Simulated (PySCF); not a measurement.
# BBr₃: fields and orbitals

Aim: take BBr₃ and analyse its density (charges, bond critical points, surface potential), see where an electron leaves and enters and measure its response to a uniform field.

Method: levels as typed in each script, gas phase, geometry from GFN2-xTB; program: PySCF 2.14.0.

## Step 1: Where the work starts

4 atoms, charge 0, spin multiplicity 1.

Bond lengths: Br1–B2 1.878 Å, B2–Br3 1.878 Å, B2–Br4 1.878 Å. Angles: Br1–B2–Br3 120.0°, Br1–B2–Br4 120.0°, Br3–B2–Br4 120.0°.

As a file:

```xyz
4
BBr3
Br    1.8565   -0.2859    0.0000
B     0.0000    0.0000    0.0000
Br   -1.1758   -1.4648    0.0000
Br   -0.6807    1.7507    0.0000
```

## Step 2: Density, bond paths and surface potential (PBE/def2-tzvp)

Contents of input.py:

```python
import numpy as np
from pyscf import gto, scf, dft
from pyscf.scf import atom_ks, atom_hf
from scipy.linalg import block_diag

def solve(mol, dm0=None, hcore=None):
    mf = (dft.UKS if mol.spin else dft.RKS)(mol, xc='pbe')
    mf.grids.level = 3
    mf = mf.density_fit(auxbasis='def2-universal-jkfit')
    mf.conv_tol, mf.max_cycle = 1e-8, 80
    if hcore is not None:
        mf.get_hcore = lambda *args: hcore
    mf.kernel(dm0)
    if not mf.converged:
        mf = mf.newton().run(mf.mo_coeff, mf.mo_occ, max_cycle=30)
    assert mf.converged, 'SCF not converged'
    return mf

mol = gto.M(atom='''
Br     1.85648    -0.28586     0.00000
B      0.00004     0.00000     0.00000
Br    -1.17580    -1.46483     0.00000
Br    -0.68068     1.75069     0.00000
''', basis='def2-tzvp', charge=0, spin=0, verbose=4)
mf = solve(mol)
mf.analyze()
# spherically averaged free atoms, for the promolecule
atm = atom_ks.get_atm_nrks(mol, xc='pbe')
pro = block_diag(*[(atm[a[0]][2] * atm[a[0]][3]) @ atm[a[0]][2].T for a in mol._atom])
np.savez('result.npz', e=mf.e_tot, c=mf.mo_coeff, occ=mf.mo_occ, eps=mf.mo_energy, pro=pro, dip=mf.dip_moment(verbose=0), s2=mf.spin_square()[0])
```

The run is started by

```
$ OMP_NUM_THREADS=1 python input.py
```

The program printed:

```text
[ENV] PYSCF_TMPDIR <dir>
[ENV] PYSCF_MAX_MEMORY 2200
[INPUT] verbose = 4
[INPUT] num. atoms = 4
[INPUT] num. electrons = 110
[INPUT] charge = 0
[INPUT] spin (= nelec alpha-beta = 2S) = 0
[INPUT] symmetry False subgroup None
[INPUT] Mole.unit = angstrom
[INPUT] Symbol           X                Y                Z      unit          X                Y                Z       unit  Magmom
[INPUT]  1 Br     1.856480000000  -0.285860000000   0.000000000000 AA    3.508238755733  -0.540197109968   0.000000000000 Bohr   0.0
[INPUT]  2 B      0.000040000000   0.000000000000   0.000000000000 AA    0.000075589045   0.000000000000   0.000000000000 Bohr   0.0
[INPUT]  3 Br    -1.175800000000  -1.464830000000   0.000000000000 AA   -2.221939977264  -2.768127519047   0.000000000000 Bohr   0.0
[INPUT]  4 Br    -0.680680000000   1.750690000000   0.000000000000 AA   -1.286298778469   3.308324629015   0.000000000000 Bohr   0.0

nuclear repulsion = 745.653851080724
number of shells = 59
number of NR pGTOs = 355
number of NR cGTOs = 175
basis = def2-tzvp
ecp = {}

******** <class 'pyscf.df.df_jk.DFRKS'> ********
method = DFRKS
initial guess = minao
damping factor = 0
level_shift factor = 0
DIIS = <class 'pyscf.scf.diis.CDIIS'>
diis_start_cycle = 1
diis_space = 8
diis_damp = 0
SCF conv_tol = 1e-08
SCF conv_tol_grad = None
SCF max_cycles = 80
direct_scf = False
XC library pyscf.dft.libxc version 7.0.0
    S. Lehtola, C. Steigemann, M. J.T. Oliveira, and M. A.L. Marques.,  SoftwareX 7, 1–5 (2018)
XC functionals = pbe
    J. P. Perdew, K. Burke, and M. Ernzerhof.,  Phys. Rev. Lett. 77, 3865 (1996)
    J. P. Perdew, K. Burke, and M. Ernzerhof.,  Phys. Rev. Lett. 78, 1396 (1997)
    J. P. Perdew, K. Burke, and M. Ernzerhof.,  Phys. Rev. Lett. 77, 3865 (1996)
    J. P. Perdew, K. Burke, and M. Ernzerhof.,  Phys. Rev. Lett. 78, 1396 (1997)
radial grids:
    Treutler-Ahlrichs [JCP 102, 346 (1995); DOI:10.1063/1.469408] (M4) radial grids

becke partition: Becke, JCP 88, 2547 (1988); DOI:10.1063/1.454033
pruning grids: <function nwchem_prune at 0x7061a7253600>
grids dens level: 3
symmetrized grids: False
atomic radii adjust function: <function treutler_atomic_radii_adjust at 0x7061a7253ba0>
small_rho_cutoff = 0
Set gradient conv threshold to 0.0001
Initial guess from minao.
tot grids = 75320
init E= -7743.54316265776
  HOMO = -0.277513689577365  LUMO = -0.11282731487904  gap/eV = 4.48134
cycle= 1 E= -7746.21058718554  delta_E= -2.67  |g|= 0.625  |ddm|= 2.27
  HOMO = -0.254967829721032  LUMO = -0.107386722328194  gap/eV = 4.01589
cycle= 2 E= -7746.21946043125  delta_E= -0.00887  |g|= 0.47  |ddm|= 0.494
  HOMO = -0.251603222658694  LUMO = -0.10198952926854  gap/eV = 4.07120
cycle= 3 E= -7746.23082585507  delta_E= -0.0114  |g|= 0.0351  |ddm|= 0.222
  HOMO = -0.25659608189428  LUMO = -0.104546427006605  gap/eV = 4.13748
cycle= 4 E= -7746.23106019016  delta_E= -0.000234  |g|= 0.00623  |ddm|= 0.0417
  HOMO = -0.256579108149058  LUMO = -0.10537751180928  gap/eV = 4.11441
cycle= 5 E= -7746.23106054586  delta_E= -3.56e-07  |g|= 0.00601  |ddm|= 0.0085
  HOMO = -0.256394142956777  LUMO = -0.104842810997971  gap/eV = 4.12392
cycle= 6 E= -7746.23107108668  delta_E= -1.05e-05  |g|= 0.00045  |ddm|= 0.00449
  HOMO = -0.256359867716434  LUMO = -0.104806110415625  gap/eV = 4.12399
cycle= 7 E= -7746.23107113946  delta_E= -5.28e-08  |g|= 2.44e-05  |ddm|= 0.000457
  HOMO = -0.256360259086305  LUMO = -0.104809408038898  gap/eV = 4.12391
cycle= 8 E= -7746.23107113961  delta_E= -1.56e-10  |g|= 4.69e-06  |ddm|= 3.06e-05
  HOMO = -0.256360247630143  LUMO = -0.104809163000127  gap/eV = 4.12392
Extra cycle  E= -7746.2310711396  delta_E= 1.82e-11  |g|= 7.55e-06  |ddm|= 1.15e-05
converged SCF energy = -7746.2310711396
**** SCF Summaries ****
Total Energy =                       -7746.231071139596679
Nuclear Repulsion Energy =             745.653851080723825
One-electron Energy =               -12266.860711323204669
Two-electron Energy =                 3774.975789102884391
Two-electron Coulomb Energy =         4051.798365717401339
DFT Exchange-Correlation Energy =     -276.822576614516947
HOMO-LUMO gap [eV] =                     4.123915065617063
**** MO energy ****
MO #1   energy= -481.031960881851  occ= 2
MO #2   energy= -481.031949090275  occ= 2
MO #3   energy= -481.031948712067  occ= 2
MO #4   energy= -61.8371833818637  occ= 2
MO #5   energy= -61.8371721890887  occ= 2
MO #6   energy= -61.8371704710187  occ= 2
MO #7   energy= -55.7504248084558  occ= 2
MO #8   energy= -55.7504088995011  occ= 2
MO #9   energy= -55.7504033177199  occ= 2
MO #10  energy= -55.7484747518355  occ= 2
MO #11  energy= -55.7484632196103  occ= 2
MO #12  energy= -55.7484612104763  occ= 2
MO #13  energy= -55.7474940018894  occ= 2
MO #14  energy= -55.747484095381   occ= 2
MO #15  energy= -55.7474762154163  occ= 2
MO #16  energy= -8.43282568740055  occ= 2
MO #17  energy= -8.43281565247941  occ= 2
MO #18  energy= -8.43280986531327  occ= 2
MO #19  energy= -6.63360502849872  occ= 2
MO #20  energy= -6.30738427304402  occ= 2
MO #21  energy= -6.3073729627425   occ= 2
MO #22  energy= -6.30737195639404  occ= 2
MO #23  energy= -6.30143481508334  occ= 2
MO #24  energy= -6.30142609629145  occ= 2
MO #25  energy= -6.30142183857536  occ= 2
MO #26  energy= -6.29856870591054  occ= 2
MO #27  energy= -6.29855651413369  occ= 2
MO #28  energy= -6.29855544603974  occ= 2
MO #29  energy= -2.51032139917893  occ= 2
MO #30  energy= -2.51030439384271  occ= 2
MO #31  energy= -2.5102889852382   occ= 2
MO #32  energy= -2.50892243179418  occ= 2
MO #33  energy= -2.50891622845931  occ= 2
MO #34  energy= -2.50889564189899  occ= 2
MO #35  energy= -2.50688698902991  occ= 2
MO #36  energy= -2.50687429735488  occ= 2
MO #37  energy= -2.50685169248536  occ= 2
MO #38  energy= -2.50235330241579  occ= 2
MO #39  energy= -2.50235020451289  occ= 2
MO #40  energy= -2.50234236726529  occ= 2
MO #41  energy= -2.50217152386543  occ= 2
MO #42  energy= -2.50216004984763  occ= 2
MO #43  energy= -2.50215180315491  occ= 2
MO #44  energy= -0.772806530846365 occ= 2
MO #45  energy= -0.729439984887238 occ= 2
MO #46  energy= -0.729429839987526 occ= 2
MO #47  energy= -0.464436537748982 occ= 2
MO #48  energy= -0.386324209118396 occ= 2
MO #49  energy= -0.386319789330066 occ= 2
MO #50  energy= -0.344129328700182 occ= 2
MO #51  energy= -0.287347550139997 occ= 2
MO #52  energy= -0.287346742448052 occ= 2
MO #53  energy= -0.284967290769399 occ= 2
MO #54  energy= -0.284960231045453 occ= 2
MO #55  energy= -0.256360247630143 occ= 2
MO #56  energy= -0.104809163000127 occ= 0
MO #57  energy= -0.0229656691257887 occ= 0
MO #58  energy= 0.0224168911614568 occ= 0
MO #59  energy= 0.034133235703305  occ= 0
MO #60  energy= 0.0341439149788063 occ= 0
MO #61  energy= 0.0934203145341111 occ= 0
MO #62  energy= 0.093422902844461  occ= 0
MO #63  energy= 0.112349507604501  occ= 0
MO #64  energy= 0.163944068496434  occ= 0
MO #65  energy= 0.173454383375691  occ= 0
MO #66  energy= 0.173458384299263  occ= 0
MO #67  energy= 0.189916000933408  occ= 0
...
pop of  2 Br 6py          0.00036
pop of  2 Br 6pz          0.00019
pop of  2 Br 3dxy         1.99985
pop of  2 Br 3dyz         1.99987
pop of  2 Br 3dz^2        1.99987
pop of  2 Br 3dxz         1.99988
pop of  2 Br 3dx2-y2      1.99986
pop of  2 Br 4dxy         0.00561
pop of  2 Br 4dyz         0.00148
pop of  2 Br 4dz^2        0.00198
pop of  2 Br 4dxz         0.00107
pop of  2 Br 4dx2-y2      0.00200
pop of  2 Br 5dxy         0.00013
pop of  2 Br 5dyz         0.00010
pop of  2 Br 5dz^2        0.00011
pop of  2 Br 5dxz         0.00009
pop of  2 Br 5dx2-y2      0.00071
pop of  2 Br 6dxy         0.00004
pop of  2 Br 6dyz         0.00001
pop of  2 Br 6dz^2        0.00003
pop of  2 Br 6dxz         0.00001
pop of  2 Br 6dx2-y2      0.00002
pop of  2 Br 4f-3         0.00039
pop of  2 Br 4f-2         0.00023
pop of  2 Br 4f-1         0.00020
pop of  2 Br 4f+0         0.00010
pop of  2 Br 4f+1         0.00013
pop of  2 Br 4f+2         0.00005
pop of  2 Br 4f+3         0.00064
pop of  3 Br 1s           1.99997
pop of  3 Br 2s           1.99923
pop of  3 Br 3s           1.99808
pop of  3 Br 4s           1.87555
pop of  3 Br 5s           0.00420
pop of  3 Br 6s           0.00185
pop of  3 Br 2px          1.99998
pop of  3 Br 2py          1.99998
pop of  3 Br 2pz          1.99998
pop of  3 Br 3px          1.99974
pop of  3 Br 3py          1.99966
pop of  3 Br 3pz          1.99972
pop of  3 Br 4px          1.85630
pop of  3 Br 4py          1.42986
pop of  3 Br 4pz          1.79187
pop of  3 Br 5px          0.00379
pop of  3 Br 5py          0.00438
pop of  3 Br 5pz          0.00134
pop of  3 Br 6px          0.00023
pop of  3 Br 6py          0.00043
pop of  3 Br 6pz          0.00019
pop of  3 Br 3dxy         1.99985
pop of  3 Br 3dyz         1.99986
pop of  3 Br 3dz^2        1.99987
pop of  3 Br 3dxz         1.99989
pop of  3 Br 3dx2-y2      1.99985
pop of  3 Br 4dxy         0.00363
pop of  3 Br 4dyz         0.00198
pop of  3 Br 4dz^2        0.00198
pop of  3 Br 4dxz         0.00057
pop of  3 Br 4dx2-y2      0.00398
pop of  3 Br 5dxy         0.00045
pop of  3 Br 5dyz         0.00012
pop of  3 Br 5dz^2        0.00011
pop of  3 Br 5dxz         0.00007
pop of  3 Br 5dx2-y2      0.00039
pop of  3 Br 6dxy         0.00003
pop of  3 Br 6dyz         0.00001
pop of  3 Br 6dz^2        0.00003
pop of  3 Br 6dxz         0.00001
pop of  3 Br 6dx2-y2      0.00003
pop of  3 Br 4f-3         0.00039
pop of  3 Br 4f-2         0.00013
pop of  3 Br 4f-1         0.00027
pop of  3 Br 4f+0         0.00010
pop of  3 Br 4f+1         0.00005
pop of  3 Br 4f+2         0.00015
pop of  3 Br 4f+3         0.00064
 ** Mulliken atomic charges  **
charge of    0Br =      0.01928
charge of    1B =     -0.05776
charge of    2Br =      0.01924
charge of    3Br =      0.01924
Dipole moment(X, Y, Z, Debye):  0.00026, -0.00001, -0.00000
Spherically averaged atomic KS for {'Br', 'B'}

******** <class 'pyscf.scf.atom_ks.AtomSphAverageRKS'> ********
method = AtomSphAverageRKS
initial guess = vsap
damping factor = 0
level_shift factor = 0
diis_start_cycle = 1
diis_space = 12
SCF conv_tol = 1e-09
SCF conv_tol_grad = None
SCF max_cycles = 50
direct_scf = True
direct_scf_tol = 1e-13
XC library pyscf.dft.libxc version 7.0.0
    S. Lehtola, C. Steigemann, M. J.T. Oliveira, and M. A.L. Marques.,  SoftwareX 7, 1–5 (2018)
XC functionals = pbe
    J. P. Perdew, K. Burke, and M. Ernzerhof.,  Phys. Rev. Lett. 77, 3865 (1996)
    J. P. Perdew, K. Burke, and M. Ernzerhof.,  Phys. Rev. Lett. 78, 1396 (1997)
    J. P. Perdew, K. Burke, and M. Ernzerhof.,  Phys. Rev. Lett. 77, 3865 (1996)
    J. P. Perdew, K. Burke, and M. Ernzerhof.,  Phys. Rev. Lett. 78, 1396 (1997)
radial grids:
    Treutler-Ahlrichs [JCP 102, 346 (1995); DOI:10.1063/1.469408] (M4) radial grids

becke partition: Becke, JCP 88, 2547 (1988); DOI:10.1063/1.454033
pruning grids: <function nwchem_prune at 0x7061a7253600>
grids dens level: 3
symmetrized grids: False
atomic radii adjust function: <function treutler_atomic_radii_adjust at 0x7061a7253ba0>
User specified grid scheme (100, 434)
small_rho_cutoff = 0
Set gradient conv threshold to 3.16228e-05
tot grids = 22928
init E= -1828.04832965135
cycle= 1 E= -1828.05074864344  delta_E= -0.00242  |g|=    0  |ddm|= 0.269
cycle= 2 E= -1828.05066083502  delta_E= 8.78e-05  |g|=    0  |ddm|= 0.292
cycle= 3 E= -1828.05812996819  delta_E= -0.00747  |g|=    0  |ddm|= 0.159
cycle= 4 E= -1828.05813602803  delta_E= -6.06e-06  |g|=    0  |ddm|= 0.0145
cycle= 5 E= -1828.05813875369  delta_E= -2.73e-06  |g|=    0  |ddm|= 0.00778
cycle= 6 E= -1828.0581390312  delta_E= -2.78e-07  |g|=    0  |ddm|= 0.00393
cycle= 7 E= -1828.05813951861  delta_E= -4.87e-07  |g|=    0  |ddm|= 0.00181
cycle= 8 E= -1828.05813951861  delta_E= 5.91e-12  |g|=    0  |ddm|= 0.000436
Extra cycle  E= -1828.05813951801  delta_E= 6.01e-10  |g|=    0  |ddm|= 0.000474
Atomic HF for atom  Br  converged. SCF energy = -1828.05813951801

******** <class 'pyscf.scf.atom_ks.AtomSphAverageRKS'> ********
method = AtomSphAverageRKS
initial guess = vsap
damping factor = 0
level_shift factor = 0
diis_start_cycle = 1
diis_space = 12
SCF conv_tol = 1e-09
SCF conv_tol_grad = None
SCF max_cycles = 50
direct_scf = True
direct_scf_tol = 1e-13
XC library pyscf.dft.libxc version 7.0.0
    S. Lehtola, C. Steigemann, M. J.T. Oliveira, and M. A.L. Marques.,  SoftwareX 7, 1–5 (2018)
XC functionals = pbe
    J. P. Perdew, K. Burke, and M. Ernzerhof.,  Phys. Rev. Lett. 77, 3865 (1996)
    J. P. Perdew, K. Burke, and M. Ernzerhof.,  Phys. Rev. Lett. 78, 1396 (1997)
    J. P. Perdew, K. Burke, and M. Ernzerhof.,  Phys. Rev. Lett. 77, 3865 (1996)
    J. P. Perdew, K. Burke, and M. Ernzerhof.,  Phys. Rev. Lett. 78, 1396 (1997)
radial grids:
    Treutler-Ahlrichs [JCP 102, 346 (1995); DOI:10.1063/1.469408] (M4) radial grids

becke partition: Becke, JCP 88, 2547 (1988); DOI:10.1063/1.454033
pruning grids: <function nwchem_prune at 0x7061a7253600>
grids dens level: 3
symmetrized grids: False
atomic radii adjust function: <function treutler_atomic_radii_adjust at 0x7061a7253ba0>
User specified grid scheme (100, 434)
small_rho_cutoff = 0
Set gradient conv threshold to 3.16228e-05
tot grids = 24752
init E= 721.062526678863
cycle= 1 E= 721.060494830543  delta_E= -0.00203  |g|=    0  |ddm|= 0.05
cycle= 2 E= 721.060471802999  delta_E= -2.3e-05  |g|=    0  |ddm|= 0.00911
cycle= 3 E= 721.060471210578  delta_E= -5.92e-07  |g|=    0  |ddm|= 0.00246
cycle= 4 E= 721.060471103167  delta_E= -1.07e-07  |g|=    0  |ddm|= 0.0013
cycle= 5 E= 721.060471059206  delta_E= -4.4e-08  |g|=    0  |ddm|= 0.000652
cycle= 6 E= 721.060471054077  delta_E= -5.13e-09  |g|=    0  |ddm|= 0.000286
cycle= 7 E= 721.060471051599  delta_E= -2.48e-09  |g|=    0  |ddm|= 8.71e-05
cycle= 8 E= 721.060471051536  delta_E= -6.29e-11  |g|=    0  |ddm|= 1.18e-05
Extra cycle  E= 721.060471051531  delta_E= -4.89e-12  |g|=    0  |ddm|= 8.73e-06
Atomic HF for atom  B  converged. SCF energy = 721.060471051531
```

Wall time 28 s (1 thread of Intel Xeon Platinum 8259CL at 2.50GHz (Skylake/Cascade Lake), shared host); peak memory 0.58 GiB.

The free atoms at the end serve only for the promolecule density; their printed energies are not used.

## Step 3: What the saved matrices give

Deformation density: the molecule less spherical free atoms.

Br1–B2, B2–Br3 and B2–Br4: +0.23 e/Å³ at the bond critical point (bond length 1.88 Å, Mayer order 1.4). In all, 0.7 electrons are displaced relative to the promolecule.

The highest Hirshfeld charge is on B2 (+0.06 e), the lowest on Br1, Br3 and Br4 (−0.02 e).

```
atom  charge (e)
 Br1       −0.02
  B2       +0.06
 Br3       −0.02
 Br4       −0.02
```

Topology of the density (QTAIM).

4 nuclei, 3 bond, 0 ring and 0 cage critical points: 4 − 3 + 0 − 0 = 1, as the Poincaré–Hopf relation requires.

| bond | length (Å) | ρ (a.u.) | ∇²ρ (a.u.) | ε | H (a.u.) |
| --- | --- | --- | --- | --- | --- |
| Br1–B2 (×3) | 1.878 | 0.146 | −0.27 | 0.03 | −0.144 |

Shared-shell (covalent): ρ = 0.146, ∇²ρ = −0.27, H = −0.144 a.u.

On the 0.001 a.u. surface of the density.

The lowest local ionisation energy is 8.3 eV, 2.2 Å from Br4, and at symmetry-equivalent points. For comparison, the highest occupied orbital lies at −7.0 eV.

About 126 Å³; the dipole moment is 0.0 D.

(Part 1 of 3 ends here.)
